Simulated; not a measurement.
# GaPNH (singlet): correlated methods under varied settings

Aim: run GaPNH (singlet) at one geometry under a spread of methods and options, and see what each costs and gives.

Method: the settings change from run to run; program: unnamed code, Gaussian basis.

35 further runs of the same task are left out: 8 for a known fault of the program, 9 that didn't finish, 18 set aside as unsound or not needed. Runs told in other sessions of the task aren't counted.

## Step 1: The system

The geometry is a PBE0/def2-TZVP stationary point (not a proven minimum) of the parent state, kept for this charge and spin. No spin-orbit coupling is included. The filled d shell of Ga may be among the frozen orbitals whatever the setting's name suggests.

4 atoms, charge 0, spin multiplicity 1.

Atoms are counted from 1 here; the program's logs count them from 0.

Bond lengths: Ga1–N3 1.927 Å, P2–N3 1.679 Å, N3–H4 1.015 Å. Angles: Ga1–N3–P2 122.2°, Ga1–N3–H4 121.1°, P2–N3–H4 116.7°.

## Step 2: MRCISD+Q(2,7)/STO-3G

The input, in.yaml:

```yaml
crystal:
  periodic: [false, false, false]
  atoms:
    - {symbol: Ga, position_ang: [0.000000, 0.068058, 1.074262]}
    - {symbol: P, position_ang: [0.000000, 0.224776, -2.080757]}
    - {symbol: N, position_ang: [0.000000, -0.712125, -0.687525]}
    - {symbol: H, position_ang: [0.000000, -1.719206, -0.815467]}
basis:
  gaussian: {orbitals: STO-3G}
correlation: {method: fic_mrcisd_q, electrons: all, active_space: {window: {electrons: 2, orbitals: 7}}}
scf: {lower_state_search: off}
```

The run is started by

```sh
$ dft run in.yaml --threads 1 --pin off --events-out ev --progress --plain --max-ram 2393MiB
```

Standard output (excerpt; [...] marks lines left out):

```text
Functional definition: HF
  name "HF"
  cite "Fock, Z. Phys. 61, 126 (1930) doi:10.1007/BF01340294"
  parent pbe
[...]
354 factors; integrals over basis functions are off by at most 3.3e-5 eV
[...]
mean field -62368.55540266 eV, -2292.0021361227 hartree, gradient 1.1e-6 eV, S^2 0.000000; 0 other end points of the search recorded, 0 dependent functions left out
reference -62368.55540266 eV, -2292.0021361227 hartree; 27, 27 occupied and 6, 6 virtual orbitals, 354 factors
state -62368.81795525 eV, -2292.0117847524 hartree
contracted CI cycle   1: correlation 0.00000000 eV, 0.0000000000 hartree, residual 1.38e1 eV
contracted CI cycle   2: correlation -3.63072977 eV, -0.1334268582 hartree, residual 4.37e0 eV
contracted CI cycle   3: correlation -4.33288105 eV, -0.1592304418 hartree, residual 2.65e0 eV
contracted CI cycle   4: correlation -4.68541850 eV, -0.1721859541 hartree, residual 2.23e0 eV
contracted CI cycle   5: correlation -4.89728524 eV, -0.1799719130 hartree, residual 1.68e0 eV
contracted CI cycle   6: correlation -4.95014235 eV, -0.1819143759 hartree, residual 7.55e-1 eV
contracted CI cycle   7: correlation -4.96476568 eV, -0.1824517733 hartree, residual 4.24e-1 eV
contracted CI cycle   8: correlation -4.96939692 eV, -0.1826219684 hartree, residual 2.66e-1 eV
contracted CI cycle   9: correlation -4.97077271 eV, -0.1826725278 hartree, residual 1.38e-1 eV
contracted CI cycle  10: correlation -4.97127255 eV, -0.1826908965 hartree, residual 1.02e-1 eV
contracted CI cycle  11: correlation -4.97153943 eV, -0.1827007041 hartree, residual 6.87e-2 eV
contracted CI cycle  12: correlation -4.97168535 eV, -0.1827060668 hartree, residual 4.68e-2 eV
contracted CI cycle  13: correlation -4.97173803 eV, -0.1827080027 hartree, residual 2.90e-2 eV
contracted CI cycle  14: correlation -4.97175917 eV, -0.1827087794 hartree, residual 1.70e-2 eV
contracted CI cycle  15: correlation -4.97176804 eV, -0.1827091055 hartree, residual 1.26e-2 eV
contracted CI cycle  16: correlation -4.97177224 eV, -0.1827092600 hartree, residual 7.74e-3 eV
contracted CI cycle  17: correlation -4.97177362 eV, -0.1827093104 hartree, residual 4.73e-3 eV
contracted CI cycle  18: correlation -4.97177411 eV, -0.1827093284 hartree, residual 3.37e-3 eV
contracted CI cycle  19: correlation -4.97177446 eV, -0.1827093412 hartree, residual 2.88e-3 eV
contracted CI cycle  20: correlation -4.97177468 eV, -0.1827093496 hartree, residual 2.14e-3 eV
contracted CI cycle  21: correlation -4.97177480 eV, -0.1827093540 hartree, residual 1.41e-3 eV
contracted CI cycle  22: correlation -4.97177485 eV, -0.1827093559 hartree, residual 9.65e-4 eV
state -62368.81795525 eV, -2292.0117847524 hartree; corrected -62377.10950435 eV, -2292.3164935616 hartree
Total energy: -62377.10950435 eV, -2292.3164935616 hartree
Checks for a lower state left out: stability, starts, cluster_reference, orbital_swaps, neighbouring_geometries, increment
```

Run time: 4 s. Hardware: 1 thread of Arm Neoverse V1, shared host.

From the report: 29 determinants; active occupations 1.78, 0.22, 0.00, 0.00, 0.00, 0.00, 0.00.

## Step 3: HF/cc-pVDZ

Changes to in.yaml since step 2:

```diff
@@ -8,4 +8,6 @@
 basis:
-  gaussian: {orbitals: STO-3G}
-correlation: {method: fic_mrcisd_q, electrons: all, active_space: {window: {electrons: 2, orbitals: 7}}}
-scf: {lower_state_search: off}
+  gaussian: {orbitals: cc-pVDZ}
+magnetization: {spin_polarized: false}
+hamiltonian: {xc: hf}
+scf: {lower_state_search: full}
+output: {orbitals: {seedname: orbitals}}
```

The command is unchanged.

Standard output:

```text
Functional definition: HF
  name "HF"
  cite "Fock, Z. Phys. 61, 126 (1930) doi:10.1007/BF01340294"
  parent pbe
  exchange = exact_x
  correlation = 0
696 factors; integrals over basis functions are off by at most 1.4e-3 eV
mean field evaluation 1: about -63100.1565 eV, gradient 2.6e1 eV
mean field evaluation 2: about -63100.1639 eV, gradient 2.6e1 eV
mean field evaluation 4: about -63101.8879 eV, gradient 2.8e0 eV
mean field evaluation 8: about -63101.9297 eV, gradient 2.2e-3 eV
mean field evaluation 16: about -63085.5801 eV, gradient 3.0e1 eV
mean field evaluation 32: about -63101.9170 eV, gradient 6.0e-1 eV
mean field -63101.92969648 eV, -2318.9531443216 hartree, gradient 1.1e-5 eV, S^2 0.000000; 0 other end points of the search recorded, 0 dependent functions left out
reference -63101.92969648 eV, -2318.9531443216 hartree; 27, 27 occupied and 37, 37 virtual orbitals, 696 factors
Total energy: -63101.92969648 eV, -2318.9531443216 hartree
```

Run time: 1.1 s. Hardware: 1 thread of Arm Neoverse V1, shared host.

## Step 4: MP2 on RHF/cc-pVDZ

Changes to in.yaml since step 3:

```diff
@@ -8,6 +8,4 @@
 basis:
-  gaussian: {orbitals: cc-pVDZ}
+  gaussian: {orbitals: cc-pVDZ, fitting: {mean_field: def2-universal-jkfit}}
 magnetization: {spin_polarized: false}
-hamiltonian: {xc: hf}
-scf: {lower_state_search: full}
-output: {orbitals: {seedname: orbitals}}
+correlation: {method: mp2, electrons: valence}
```

Same command.

Standard output (excerpt; [...] marks lines left out):

```text
Functional definition: HF
  name "HF"
  cite "Fock, Z. Phys. 61, 126 (1930) doi:10.1007/BF01340294"
  parent pbe
[...]
489 factors; integrals over basis functions are off by at most 2.0e-1 eV
[...]
mean field -63101.92638288 eV, -2318.9530225490 hartree, gradient 8.3e-7 eV, S^2 0.000000; 5 other end points of the search recorded, 0 dependent functions left out; unrestricted orbitals would lower it
15 core orbitals not correlated: weight in the atoms' cores, before any rotation towards them, 1.000 or more for the frozen orbitals, at most 0.000 for the correlated occupied ones
reference -63101.92638288 eV, -2318.9530225490 hartree; 12, 12 occupied and 37, 37 virtual orbitals, 489 factors
second order -9.01503735 eV of doubles, -0.00000000 eV of singles
Total energy: -63110.94142023 eV, -2319.2843190608 hartree
```

It took 2.2 s on 1 thread of Arm Neoverse V1, shared host.

## Step 5: CCSD(T) on UHF/6-31G*

Changes to in.yaml since step 4:

```diff
@@ -8,4 +8,6 @@
 basis:
-  gaussian: {orbitals: cc-pVDZ, fitting: {mean_field: def2-universal-jkfit}}
-magnetization: {spin_polarized: false}
-correlation: {method: mp2, electrons: valence}
+  gaussian: {orbitals: "6-31G*"}
+magnetization: {spin_polarized: true, initial_magnetization: 0}
+correlation: {method: ccsd_t, electrons: outside_noble_gas}
+accuracy: high
+scf: {lower_state_search: off}
```

Same command.

Standard output (excerpt; [...] marks lines left out):

```text
Functional definition: HF
  name "HF"
  cite "Fock, Z. Phys. 61, 126 (1930) doi:10.1007/BF01340294"
  parent pbe
[...]
1331 factors; integrals over basis functions are off by at most 4.8e-9 eV
[...]
mean field -63094.59101254 eV, -2318.6834526611 hartree, gradient 1.2e-8 eV, S^2 0.000000; 0 other end points of the search recorded, 0 dependent functions left out
20 core orbitals not correlated: weight in the atoms' cores, before any rotation towards them, 0.883 or more for the frozen orbitals, at most 0.114 for the correlated occupied ones
reference -63094.59101254 eV, -2318.6834526611 hartree; 7, 7 occupied and 44, 44 virtual orbitals, 1331 factors
second order -8.27403373 eV of doubles, -0.00000000 eV of singles
cycle   1  -8.59253726 eV  change   -3.2e-1 eV  update   1.1e-1
[...]
cycle  26  -9.08935294 eV  change  -7.9e-10 eV  update  9.9e-10
perturbative correction -0.35266537 eV, -0.0129602134 hartree
Total energy: -63104.03303085 eV, -2319.0304404340 hartree
Checks for a lower state left out: stability, starts, cluster_reference, orbital_swaps, neighbouring_geometries, increment
```

It took 7 s on 1 thread of Arm Neoverse V1, shared host; peak memory 0.29 GiB.

From the report: ⟨S²⟩ of the determinant 0.000 (pure singlet: 0.00); correlation -9.4420 eV; T1 0.025; largest double amplitude 0.08.

## Step 6: CCSD/cc-pVDZ

Changes to in.yaml since step 5:

```diff
@@ -8,6 +8,5 @@
 basis:
-  gaussian: {orbitals: "6-31G*"}
+  gaussian: {orbitals: cc-pVDZ}
 magnetization: {spin_polarized: true, initial_magnetization: 0}
-correlation: {method: ccsd_t, electrons: outside_noble_gas}
-accuracy: high
-scf: {lower_state_search: off}
+hamiltonian: {xc: {name: B3LYP}, pseudopotentials: {relativity: scalar}}
+correlation: {method: ccsd, electrons: outside_noble_gas}
```

Same command.

Standard output (excerpt; [...] marks lines left out):

```text
Functional definition: B3LYP
  name "B3LYP"
  cite "Stephens, Devlin, Chabalowski & Frisch, J. Phys. Chem. 98, 11623 (1994) doi:10.1021/j100096a001"
  cite "Becke, Phys. Rev. A 38, 3098 (1988) doi:10.1103/PhysRevA.38.3098"
  cite "Lee, Yang & Parr, Phys. Rev. B 37, 785 (1988) doi:10.1103/PhysRevB.37.785"
  cite "Vosko, Wilk & Nusair, Can. J. Phys. 58, 1200 (1980) doi:10.1139/p80-159"
[...]
696 factors; integrals over basis functions are off by at most 1.4e-3 eV
[...]
mean field -63602.78604983 eV, -2337.3592758145 hartree, gradient 2.5e-6 eV, S^2 0.701061; 9 other end points of the search recorded, 0 dependent functions left out
20 core orbitals not correlated: weight in the atoms' cores, before any rotation towards them, 0.940 or more for the frozen orbitals, at most 0.057 for the correlated occupied ones
reference -63531.40695294 eV, -2334.7361423863 hartree; 7, 7 occupied and 37, 37 virtual orbitals, 696 factors
second order -8.78918828 eV of doubles, -0.38021265 eV of singles
cycle   1  -9.00067993 eV  change    1.6e-1 eV  update   1.1e-1
[...]
cycle  17  -9.49875284 eV  change    1.0e-5 eV  update   9.3e-6
Total energy: -63540.90570578 eV, -2335.0852151147 hartree
Relativity: scalar
```

It took 21 s on 1 thread of Arm Neoverse V1, shared host.

From the report: ⟨S²⟩ of the determinant 0.701 (pure singlet: 0.00); correlation -9.4988 eV; T1 0.020; largest double amplitude 0.06. The determinant of CCSD (⟨S²⟩ 0.70) is far from a pure spin state, so its energy mixes those of several spin states; that is harmless only where they are near-degenerate. The orbitals are Kohn-Sham ones, so correlation energy and T1 don't compare with those on Hartree-Fock orbitals.

[end of part 1 of 2]
